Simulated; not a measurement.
# NaCl: one candidate of a structure search

Aim: relax a trial structure of NaCl and see where it ends, then test the end with a random kick.

Program: an electronic-structure code. Level of theory: DFT PBE, scalar-relativistic, plane waves, PAW. These are calculated values, not measurements.

### 1 The starting structure

It takes space group P6_3mc (No. 186, hexagonal). Conventional cell: a = 4.132 Å, b = 4.132 Å, c = 6.697 Å, α = 90.00°, β = 90.00°, γ = 120.00°. Na (site symmetry 3m) has 4 Cl at 2.52 to 2.53 Å as nearest neighbours. Around Cl (site symmetry 3m) lie 4 Na at 2.52 to 2.53 Å.

Coordinates:

```cif
data_structure
_symmetry_space_group_name_H-M 'P 1'
_symmetry_Int_Tables_number 1
_cell_length_a 4.1316
_cell_length_b 4.1316
_cell_length_c 6.6970
_cell_angle_alpha 90.000
_cell_angle_beta 90.000
_cell_angle_gamma 120.000
_cell_volume 99.00
loop_
_atom_site_label
_atom_site_type_symbol
_atom_site_fract_x
_atom_site_fract_y
_atom_site_fract_z
_atom_site_occupancy
Na1 Na 0.66667 0.33333 0.06134 1
Na2 Na 0.33333 0.66667 0.56134 1
Cl1 Cl 0.66667 0.33333 0.43866 1
Cl2 Cl 0.33333 0.66667 0.93866 1
```

The cell is invented: 4-connected net, two elements alternating (P6_3mc, No. 186). Its size is a rough estimate.

### 2 A first look at the guess

The input, input.yaml:

```yaml
crystal:
  lattice:
    - [4.13158366, 0.0, 0.0]
    - [-2.06579183, 3.5780564, 0.0]
    - [0.0, 0.0, 6.69700589]
  atoms:
    - { symbol: Na, position: [0.66666667, 0.33333333, 0.06134394] }
    - { symbol: Na, position: [0.33333333, 0.66666667, 0.56134394] }
    - { symbol: Cl, position: [0.66666667, 0.33333333, 0.43865606] }
    - { symbol: Cl, position: [0.33333333, 0.66666667, 0.93865606] }
basis:
  ecutwfc: 420
kpoints:
  mp_grid: { grid: [6, 6, 4] }
hamiltonian:
  xc: pbe
scf:
  occupations: { method: gaussian, width: 0.1 }
  lower_state_search: "off"
output:
  forces: true
  stress: true
  eigenvalues: true
```

The run is started by

```console
dft run input.yaml --threads 1 --pin off --max-ram 2560MiB --backend cpu --events-out ev --progress --plain --runs-dir out
```

Log (excerpt; [...] marks lines left out):

```text
[...]
SCF converged after 7 iterations
Free energy (F): -5138.527488 eV
[...]
E sigma→0 (E₀):  -5138.527488 eV
Fermi energy:    2.727384 eV
[...]
--- Forces (eV/Å), atoms counted from 1 ---
  atom   1  Na     0.00000000     0.00000000    -0.02397092
  atom   2  Na     0.00000000    -0.00000000    -0.02397092
  atom   3  Cl     0.00000000    -0.00000000     0.02390661
  atom   4  Cl    -0.00000000     0.00000000     0.02390661
[...]
--- Stress (GPa, compression-positive) ---
        5.847601      -0.000000       0.000000
       -0.000000       5.847601       0.000000
        0.000000      -0.000000       5.354862
  P = ⅓ Tr σ = 5.6834 GPa (56.834 kbar)
--- Band table (eV; the first three rows and the last of 21) ---
  k-point 0: bands = ["-48.2686", "-48.2679", "-20.2298", "-20.2017", "-20.2017", "-20.1980", "-20.1980", "-20.1960", "-12.3404", "-12.0880", "-1.3802", "-0.1201", "-0.1201", "0.0051", "0.0051", "0.0237", "5.4311", "8.0718", "9.9782", "11.1817"]
[...]
```

It took 3.3 s on 1 thread of Arm Neoverse V1, shared host; peak memory 0.34 GiB.

The probe gives pressure 5.7 GPa, largest force 0.02 eV/Å, gap on this mesh 5.41 eV. A guess like this is first relaxed loosely on the coarse mesh.

### 3 A loose first relaxation

Edit input.yaml of step 2 so:

```diff
@@ -23 +23,6 @@
   eigenvalues: true
+relax:
+  adjacent_minimum: "off"
+  f_tol: 0.04
+  max_steps: 70
+  cell: { stress_tol: 0.4 }
```

The run is started by

```console
dft run input.yaml --threads 1 --pin off --max-ram 2560MiB --backend cpu --events-out ev --progress --plain --runs-dir out
```

Log:

```text
Warning: RAYON_NUM_THREADS=1 ignored (pool sized by the plan → 1); use --threads N
Engine: dft, aarch64-unknown-linux-gnu
Pseudopotentials: kind: paw
Pseudopotential: Na, paw, valence charge 9, recommended cutoff 420 eV (normal), Na.paw
Pseudopotential: Cl, paw, valence charge 7, recommended cutoff 420 eV (normal), Cl.paw
Functional definition: PBE
  parameter kappa = 0.804
  parameter beta = 0.06672455060314922
  exchange = pbe_x(kappa = kappa, mu = beta*pi^2/3)
  correlation = pbe_c(beta = beta)
Crystal: 4 atoms, lattice volume = 99.002 Å³
Basis set: ecut = 420 eV, 1943 PW (Γ), exchange–correlation on 60×60×90 points (8 copies of the dense FFT grid, shifted against one another)
Bands: 20, of which v1, the nominal top of the filled ones, is band 16 counted from 1 (15 counted from 0)
Symmetry: 12 space group operations
Space group: P63mc (ITA 186), of the structure as read, at distance tolerance 4.6e-5 Å
k-points: 21 of 144 (time reversal used)
Non-local potential: Na, projectors of the file, l = 0: 3, l = 1: 2, l = 2: 1
Non-local potential: Cl, projectors of the file, l = 0: 2, l = 1: 2, l = 2: 2
PAW form: soft (Blöchl's): semilocal exchange-correlation on the pseudo side does not see the compensation charge
PAW one-centre angular grid: Na, 110 points (default); XC on 64 Gauss nodes
PAW one-centre angular grid: Cl, 110 points (default); XC on 64 Gauss nodes
Initial density: superposition of atomic densities (neutral atoms: chi_scale 0, normalization atom), corrected by the library's trained network
Initial wavefunctions: pseudopotential atomic-orbital guess
Functional: x = pbe(κ = 0.804, μ = 0.2195149727645171), c = pbe(β = 0.06672455060314922)
SCF iter   1: F=—  HF=-5138.531294 eV  |F-HF|=—  |Δ(HF+E_count)|=         —  Δρ=6.66e-4  dr2=1.71e-4  ethr=1.77e-3  ⟨swp⟩=5.4  Hψ=1849  notcnv=0
preconditioner: auto → Resta (q_TF=auto, 2.260 Å⁻¹)  ε∞=2.0  [insulator: Δε(μ)=5.405 eV  Ē_g=19.399 eV  σ=0.100 eV  W_gap=1.00  n_scr=22 (ndim 8)  ℏωp=19.7 eV  f_vac=0.186  D(μ)=0.00/eV (n_scr^D=0)  ε∞_Penn≈2.0]
SCF iter   2: F=—  HF=-5138.527518 eV  |F-HF|=—  |Δ(HF+E_count)|=   3.78e-3  Δρ=3.70e-4  dr2=1.51e-4  ethr=5.34e-7  ⟨swp⟩=3.0  Hψ=1049  notcnv=0
SCF iter   3: F=—  HF=-5138.527486 eV  |F-HF|=—  |Δ(HF+E_count)|=   3.13e-5  Δρ=2.18e-4  dr2=5.35e-5  ethr=4.70e-7  ⟨swp⟩=1.9  Hψ=551  notcnv=0
SCF iter   4: F=—  HF=-5138.527482 eV  |F-HF|=—  |Δ(HF+E_count)|=   4.24e-6  Δρ=7.73e-5  dr2=3.47e-6  ethr=1.67e-7  ⟨swp⟩=3.0  Hψ=756  notcnv=0
SCF iter   5: F=—  HF=-5138.527489 eV  |F-HF|=—  |Δ(HF+E_count)|=   6.38e-6  Δρ=6.77e-5  dr2=2.88e-6  ethr=1.08e-8  ⟨swp⟩=2.0  Hψ=588  notcnv=0
SCF iter   6: F=—  HF=-5138.527488 eV  |F-HF|=—  |Δ(HF+E_count)|=   9.16e-7  Δρ=2.59e-5  dr2=4.70e-7  ethr=8.99e-9  ⟨swp⟩=2.0  Hψ=757  notcnv=0
SCF iter   7: F=-5138.527488 eV  HF=-5138.527488 eV  |F-HF|=3.12e-9  |Δ(HF+E_count)|=   1.57e-7  Δρ=2.18e-6  dr2=4.75e-9  ethr=3.13e-10  ⟨swp⟩=2.5  Hψ=1632  notcnv=0
SCF 1 converged in 7 iterations: F = -5138.527488 eV  dr2 = 4.75e-9
relax step   1: F+E_penalty+E_count = -5138.52748754 eV  Δ(F+E_penalty+E_count) = +0.000e0 eV  max|allowed force component| = 2.394e-2 eV/Å  Δτ_max = 0.0000 Å  P = +5.683 GPa  Ω = 99.002 Å³  (7 SCF iters, dr2 threshold 1.00e-7 eV, accepted)
Crystal: 4 atoms, lattice volume = 108.673 Å³
Basis set: ecut = 420 eV, 2117 PW (Γ), exchange–correlation on 60×60×90 points (8 copies of the dense FFT grid, shifted against one another)
Initial density: handed on by an earlier stage of this run
Initial wavefunctions: those handed on with the density
iter 1 solved again at ethr=5.81e-5 eV; its pass at ethr=3.10e-3 eV (dr2=1.86e-2 eV) is discarded
SCF iter   1: F=—  HF=-5138.780332 eV  |F-HF|=—  |Δ(HF+E_count)|=         —  Δρ=3.62e-3  dr2=1.83e-2  ethr=5.81e-5  ⟨swp⟩=1.0  Hψ=2281  notcnv=0
preconditioner: auto → Resta (q_TF=auto, 2.225 Å⁻¹)  ε∞=2.0  [insulator: Δε(μ)=5.203 eV  Ē_g=19.070 eV  σ=0.100 eV  W_gap=1.00  n_scr=22 (ndim 8)  ℏωp=18.8 eV  f_vac=0.233  D(μ)=0.00/eV (n_scr^D=0)  ε∞_Penn≈2.0]
SCF iter   2: F=—  HF=-5138.772045 eV  |F-HF|=—  |Δ(HF+E_count)|=   8.29e-3  Δρ=1.64e-3  dr2=4.35e-3  ethr=5.73e-5  ⟨swp⟩=2.0  Hψ=546  notcnv=0
SCF iter   3: F=—  HF=-5138.770680 eV  |F-HF|=—  |Δ(HF+E_count)|=   1.37e-3  Δρ=4.56e-4  dr2=4.30e-4  ethr=1.36e-5  ⟨swp⟩=2.0  Hψ=712  notcnv=0
SCF iter   4: F=—  HF=-5138.770759 eV  |F-HF|=—  |Δ(HF+E_count)|=   7.96e-5  Δρ=8.59e-5  dr2=9.37e-6  ethr=1.34e-6  ⟨swp⟩=3.0  Hψ=771  notcnv=0
SCF iter   5: F=—  HF=-5138.770783 eV  |F-HF|=—  |Δ(HF+E_count)|=   2.41e-5  Δρ=2.00e-5  dr2=4.38e-7  ethr=2.93e-8  ⟨swp⟩=2.0  Hψ=568  notcnv=0
SCF iter   6: F=-5138.770784 eV  HF=-5138.770784 eV  |F-HF|=1.02e-7  |Δ(HF+E_count)|=   5.19e-7  Δρ=4.44e-6  dr2=2.05e-8  ethr=1.25e-9  ⟨swp⟩=6.2  Hψ=1819  notcnv=0
SCF 2 converged in 6 iterations: F = -5138.770784 eV  dr2 = 2.05e-8
relax step   2: F+E_penalty+E_count = -5138.77078390 eV  Δ(F+E_penalty+E_count) = -2.433e-1 eV  max|allowed force component| = 2.350e-2 eV/Å  Δτ_max = 0.0058 Å  P = +2.560 GPa  Ω = 108.673 Å³  energy of the carried Pulay correction = -2.136e-4 eV  (6 SCF iters, dr2 threshold 4.00e-7 eV, accepted)
Crystal: 4 atoms, lattice volume = 118.152 Å³
Basis set: ecut = 420 eV, 2321 PW (Γ), exchange–correlation on 60×60×90 points (8 copies of the dense FFT grid, shifted against one another)
iter 1 solved again at ethr=5.51e-5 eV; its pass at ethr=3.10e-3 eV (dr2=1.76e-2 eV) is discarded
SCF iter   1: F=—  HF=-5138.871164 eV  |F-HF|=—  |Δ(HF+E_count)|=         —  Δρ=3.40e-3  dr2=1.75e-2  ethr=5.51e-5  ⟨swp⟩=1.0  Hψ=2306  notcnv=0
preconditioner: auto → Resta (q_TF=auto, 2.195 Å⁻¹)  ε∞=1.9  [insulator: Δε(μ)=4.976 eV  Ē_g=18.886 eV  σ=0.100 eV  W_gap=1.00  n_scr=22 (ndim 8)  ℏωp=18.1 eV  f_vac=0.262  D(μ)=0.00/eV (n_scr^D=0)  ε∞_Penn≈1.9]
SCF iter   2: F=—  HF=-5138.863125 eV  |F-HF|=—  |Δ(HF+E_count)|=   8.04e-3  Δρ=1.55e-3  dr2=4.07e-3  ethr=5.47e-5  ⟨swp⟩=2.0  Hψ=546  notcnv=0
SCF iter   3: F=—  HF=-5138.861658 eV  |F-HF|=—  |Δ(HF+E_count)|=   1.47e-3  Δρ=4.04e-4  dr2=3.77e-4  ethr=1.27e-5  ⟨swp⟩=2.0  Hψ=714  notcnv=0
SCF iter   4: F=—  HF=-5138.861698 eV  |F-HF|=—  |Δ(HF+E_count)|=   4.04e-5  Δρ=7.91e-5  dr2=8.95e-6  ethr=1.18e-6  ⟨swp⟩=3.0  Hψ=764  notcnv=0
SCF iter   5: F=-5138.861718 eV  HF=-5138.861718 eV  |F-HF|=3.28e-7  |Δ(HF+E_count)|=   1.91e-5  Δρ=1.78e-5  dr2=3.83e-7  ethr=1.25e-9  ⟨swp⟩=5.0  Hψ=2217  notcnv=0
SCF 3 converged in 5 iterations: F = -5138.861718 eV  dr2 = 3.83e-7
relax step   3: F+E_penalty+E_count = -5138.86171786 eV  Δ(F+E_penalty+E_count) = -9.093e-2 eV  max|allowed force component| = 1.295e-2 eV/Å  Δτ_max = 0.0120 Å  P = +0.566 GPa  Ω = 118.152 Å³  energy of the carried Pulay correction = -4.043e-4 eV  (5 SCF iters, dr2 threshold 4.00e-7 eV, accepted)
Crystal: 4 atoms, lattice volume = 122.204 Å³
Basis set: ecut = 420 eV, 2417 PW (Γ), exchange–correlation on 60×60×90 points (8 copies of the dense FFT grid, shifted against one another)
iter 1 solved again at ethr=2.13e-5 eV; its pass at ethr=3.10e-3 eV (dr2=6.82e-3 eV) is discarded
SCF iter   1: F=—  HF=-5138.872602 eV  |F-HF|=—  |Δ(HF+E_count)|=         —  Δρ=2.75e-3  dr2=6.87e-3  ethr=2.13e-5  ⟨swp⟩=1.1  Hψ=2565  notcnv=0
preconditioner: auto → Resta (q_TF=auto, 2.182 Å⁻¹)  ε∞=1.9  [insulator: Δε(μ)=4.830 eV  Ē_g=18.875 eV  σ=0.100 eV  W_gap=1.00  n_scr=22 (ndim 8)  ℏωp=17.8 eV  f_vac=0.262  D(μ)=0.00/eV (n_scr^D=0)  ε∞_Penn≈1.9]
SCF iter   2: F=—  HF=-5138.870223 eV  |F-HF|=—  |Δ(HF+E_count)|=   2.38e-3  Δρ=1.33e-3  dr2=1.64e-3  ethr=2.13e-5  ⟨swp⟩=2.1  Hψ=621  notcnv=0
SCF iter   3: F=—  HF=-5138.869727 eV  |F-HF|=—  |Δ(HF+E_count)|=   4.96e-4  Δρ=1.86e-4  dr2=6.18e-5  ethr=5.12e-6  ⟨swp⟩=2.9  Hψ=698  notcnv=0
SCF iter   4: F=—  HF=-5138.869762 eV  |F-HF|=—  |Δ(HF+E_count)|=   3.53e-5  Δρ=5.45e-5  dr2=4.62e-6  ethr=1.93e-7  ⟨swp⟩=2.0  Hψ=656  notcnv=0
SCF iter   5: F=-5138.869769 eV  HF=-5138.869769 eV  |F-HF|=1.18e-7  |Δ(HF+E_count)|=   6.64e-6  Δρ=1.26e-5  dr2=2.13e-7  ethr=1.25e-9  ⟨swp⟩=4.6  Hψ=2133  notcnv=0
SCF 4 converged in 5 iterations: F = -5138.869769 eV  dr2 = 2.13e-7
relax step   4: F+E_penalty+E_count = -5138.86976874 eV  Δ(F+E_penalty+E_count) = -8.051e-3 eV  max|allowed force component| = 4.818e-4 eV/Å  Δτ_max = 0.0224 Å  P = -0.107 GPa  Ω = 122.204 Å³  energy of the carried Pulay correction = -4.802e-4 eV  (5 SCF iters, dr2 threshold 4.00e-7 eV, accepted)
Basis set: ecut = 420 eV, 2417 PW (Γ), exchange–correlation on 64×64×96 points (8 copies of the dense FFT grid, shifted against one another)
Initial wavefunctions: pseudopotential atomic-orbital guess (no wavefunctions were taken with the density)
iter 1 solved again at ethr=4.72e-7 eV; its pass at ethr=3.10e-3 eV (dr2=1.51e-4 eV) is discarded
SCF iter   1: F=—  HF=-5138.858746 eV  |F-HF|=—  |Δ(HF+E_count)|=         —  Δρ=5.07e-4  dr2=1.50e-5  ethr=4.72e-7  ⟨swp⟩=3.0  Hψ=2939  notcnv=0
preconditioner: auto → Resta (q_TF=auto, 2.182 Å⁻¹)  ε∞=2.4  [insulator: Δε(μ)=4.788 eV  Ē_g=11.441 eV  σ=0.100 eV  W_gap=1.00  n_scr=22 (ndim 8)  ℏωp=13.4 eV  f_vac=0.255  D(μ)=0.00/eV (n_scr^D=0)  ε∞_Penn≈2.4]
SCF iter   2: F=—  HF=-5138.867793 eV  |F-HF|=—  |Δ(HF+E_count)|=   9.05e-3  Δρ=2.52e-4  dr2=2.73e-6  ethr=4.69e-8  ⟨swp⟩=2.3  Hψ=813  notcnv=0
SCF iter   3: F=—  HF=-5138.872112 eV  |F-HF|=—  |Δ(HF+E_count)|=   4.32e-3  Δρ=6.17e-5  dr2=3.88e-7  ethr=8.52e-9  ⟨swp⟩=2.9  Hψ=741  notcnv=0
SCF iter   4: F=—  HF=-5138.872426 eV  |F-HF|=—  |Δ(HF+E_count)|=   3.14e-4  Δρ=5.82e-6  dr2=4.13e-8  ethr=1.21e-9  ⟨swp⟩=2.0  Hψ=714  notcnv=0
SCF iter   5: F=—  HF=-5138.872426 eV  |F-HF|=—  |Δ(HF+E_count)|=   5.97e-7  Δρ=1.62e-6  dr2=3.40e-9  ethr=1.29e-10  ⟨swp⟩=2.0  Hψ=568  notcnv=0
SCF iter   6: F=-5138.872426 eV  HF=-5138.872426 eV  |F-HF|=9.45e-10  |Δ(HF+E_count)|=   8.50e-8  Δρ=5.58e-7  dr2=5.25e-10  ethr=8.00e-12  ⟨swp⟩=5.5  Hψ=1764  notcnv=0
SCF 5 converged in 6 iterations: F = -5138.872426 eV  dr2 = 5.25e-10
relax step   5: F+E_penalty+E_count = -5138.87242642 eV  Δ(F+E_penalty+E_count) = -2.658e-3 eV  max|allowed force component| = 3.917e-4 eV/Å  Δτ_max = 0.0000 Å  P = -0.047 GPa  Ω = 122.204 Å³  stress off target by 1.55e-1 GPa  SCF on the basis re-selected at this cell (its energy is not comparable with the rows above)  (6 SCF iters)
basis re-selected at this cell: Δ(F+E_penalty+E_count) = -2.658e-3 eV, ΔP = +0.060 GPa vs the last step (what re-selecting the basis moved, of the pressure what is left beyond the Pulay correction that the steps carried, after the strain that the cell walked since its last selection, with what the two solves' SCF thresholds leave and, on support functions, any second-order correction that the steps lacked; it is no measure of the basis error at this ecutwfc). The dense FFT grid was sized anew with the basis: this SCF ran on 32×32×48 points, the steps before it on 30×30×45, so part of this shift can come from that change (see relax.cell in the input reference). This SCF's stress stands 1.55e-1 GPa from its target on what of the cell is left free (relax.cell.stress_tol is 4.00e-1 GPa) and its largest allowed force component is 3.92e-4 eV/Å (relax.f_tol is 4.00e-2 eV/Å): within both
SCF converged after 6 iterations
Free energy (F): -5138.872426 eV
Harris-Foulkes:  -5138.872426 eV  (|F-HF|=9.45e-10)
Internal energy: -5138.872426 eV  (E = F + TS)
E sigma→0 (E₀):  -5138.872426 eV
Fermi energy:    1.274940 eV
--- Per-component energies (eV) ---
  E_band       = -534.436890
  E_kinetic    = 565.109107
  E_local      = -3532.272966  (includes V_loc(G=0)·N_el)
  E_nonlocal   = 287.151299
  E_hartree    = 1282.487082
  E_xc         = -293.547027
  E_vxc        = -345.850538  (∫ρ·V_xc dr)
  E_paw        = -1845.079766  (= ΣΔE_a)
  E_vpaw       = -73.548649  (= ΣTr[D̂ρ^β])
  E_aug_tail   = 0.000116  (compensation charges beyond the density's cutoff)
  E_ewald      = -1602.720271
  E_smearing   = -0.000000  (= −TS)
  E_closure    = 0.000000  (closes the sum)
  Σ components = -5138.872426   (vs F -5138.872426, Δ=0.00e0)
--- Forces (eV/Å), atoms counted from 1 ---
  atom   1  Na     0.00000000     0.00000000     0.00037774
  atom   2  Na    -0.00000000    -0.00000000     0.00037774
  atom   3  Cl     0.00000000     0.00000000    -0.00040570
  atom   4  Cl    -0.00000000    -0.00000000    -0.00040570
  max |Σ_I F_I| component: 5.59e-5 eV/Å
--- Stress (GPa, compression-positive) ---
        0.006791       0.000000      -0.000000
        0.000000       0.006791      -0.000000
       -0.000000      -0.000000      -0.154626
  P = ⅓ Tr σ = -0.0470 GPa (-0.470 kbar)
--- Band table (eV; the first three rows and the last of 21) ---
  k-point 0: bands = ["-49.9709", "-49.9706", "-21.9016", "-21.8897", "-21.8887", "-21.8887", "-21.8870", "-21.8870", "-13.2833", "-13.1415", "-2.1859", "-1.3567", "-1.3567", "-1.2330", "-1.2330", "-1.1271", "3.6770", "6.2110", "7.8786", "9.3435"]
  k-point 1: bands = ["-49.9708", "-49.9707", "-21.8999", "-21.8915", "-21.8884", "-21.8884", "-21.8872", "-21.8872", "-13.2627", "-13.1624", "-2.0626", "-1.3390", "-1.3390", "-1.3264", "-1.2515", "-1.2515", "4.0460", "5.8083", "8.1153", "9.2940"]
  k-point 2: bands = ["-49.9708", "-49.9708", "-21.8957", "-21.8957", "-21.8878", "-21.8878", "-21.8878", "-21.8878", "-13.2127", "-13.2127", "-1.7300", "-1.7300", "-1.2956", "-1.2956", "-1.2956", "-1.2956", "4.9103", "4.9103", "8.7982", "8.7982"]
  k-point 20: bands = ["-49.9706", "-49.9706", "-21.8999", "-21.8999", "-21.8911", "-21.8911", "-21.8906", "-21.8906", "-13.1270", "-13.1270", "-2.0193", "-2.0193", "-1.7514", "-1.7514", "-1.2780", "-1.2780", "7.0417", "7.0417", "7.3287", "7.3287"]
--- Relaxed structure (4 steps of the walk, 4 accepted, 1 SCFs on fresh bases) ---
  F+E_penalty+E_count = -5138.87242642 eV   max|allowed force component| = 3.917e-4 eV/Å   (the final SCF, on the basis selected at the relaxed cell)
  cell:  # Å, volume = 122.2045 Å³
    - [4.49230006959156, 0.0, -4.58681225252345e-34]
    - [-2.24615003479578, 3.890445981688894, 6.265702059336757e-34]
    - [-7.4348993585010265e-34, 4.460939615100616e-33, 6.9922824265254215]
  atoms:
    - { symbol: Na, position: [0.6666666666666665, 0.3333333333333333, 0.05534046060079951] }
    - { symbol: Na, position: [0.3333333333333333, 0.6666666666666666, 0.5553404606007994] }
    - { symbol: Cl, position: [0.6666666666666665, 0.3333333333333333, 0.4446595393992004] }
    - { symbol: Cl, position: [0.3333333333333333, 0.6666666666666666, 0.9446595393992002] }
```

Wall time 20 s (1 thread of Arm Neoverse V1, shared host); peak memory 0.36 GiB.

The steps of the relaxation:

```
step  E - E(step 1) (eV/cell)  largest force component (eV/Å)  pressure (GPa)  volume (Å³)
   1                   0.0000                          0.0239            5.68        99.00
   2                  -0.2433                          0.0235            2.56       108.67
   3                  -0.3342                          0.0130            0.57       118.15
   4                  -0.3423                          0.0005           -0.11       122.20
   5                  -0.3449                          0.0004           -0.05       122.20
```

Step 1 is the start. Step 5 repeats the geometry before it on a plane-wave basis chosen anew for that cell, so its energy need not be comparable with the rows above.

|  | before | after | change |
| --- | --- | --- | --- |
| a (Å) | 4.132 | 4.492 | +8.7 % |
| b (Å) | 4.132 | 4.492 | +8.7 % |
| c (Å) | 6.697 | 6.992 | +4.4 % |
| volume (Å³/atom) | 24.75 | 30.55 | +23.4 % |
| shortest distance (Å) | 2.523 | 2.707 | +7.3 % |
| space group (0.01 Å) | P6_3mc | P6_3mc | same |

The run keeps the 12 symmetry operations of the start, so it could not have lowered the symmetry.

[end of part 1 of 3]
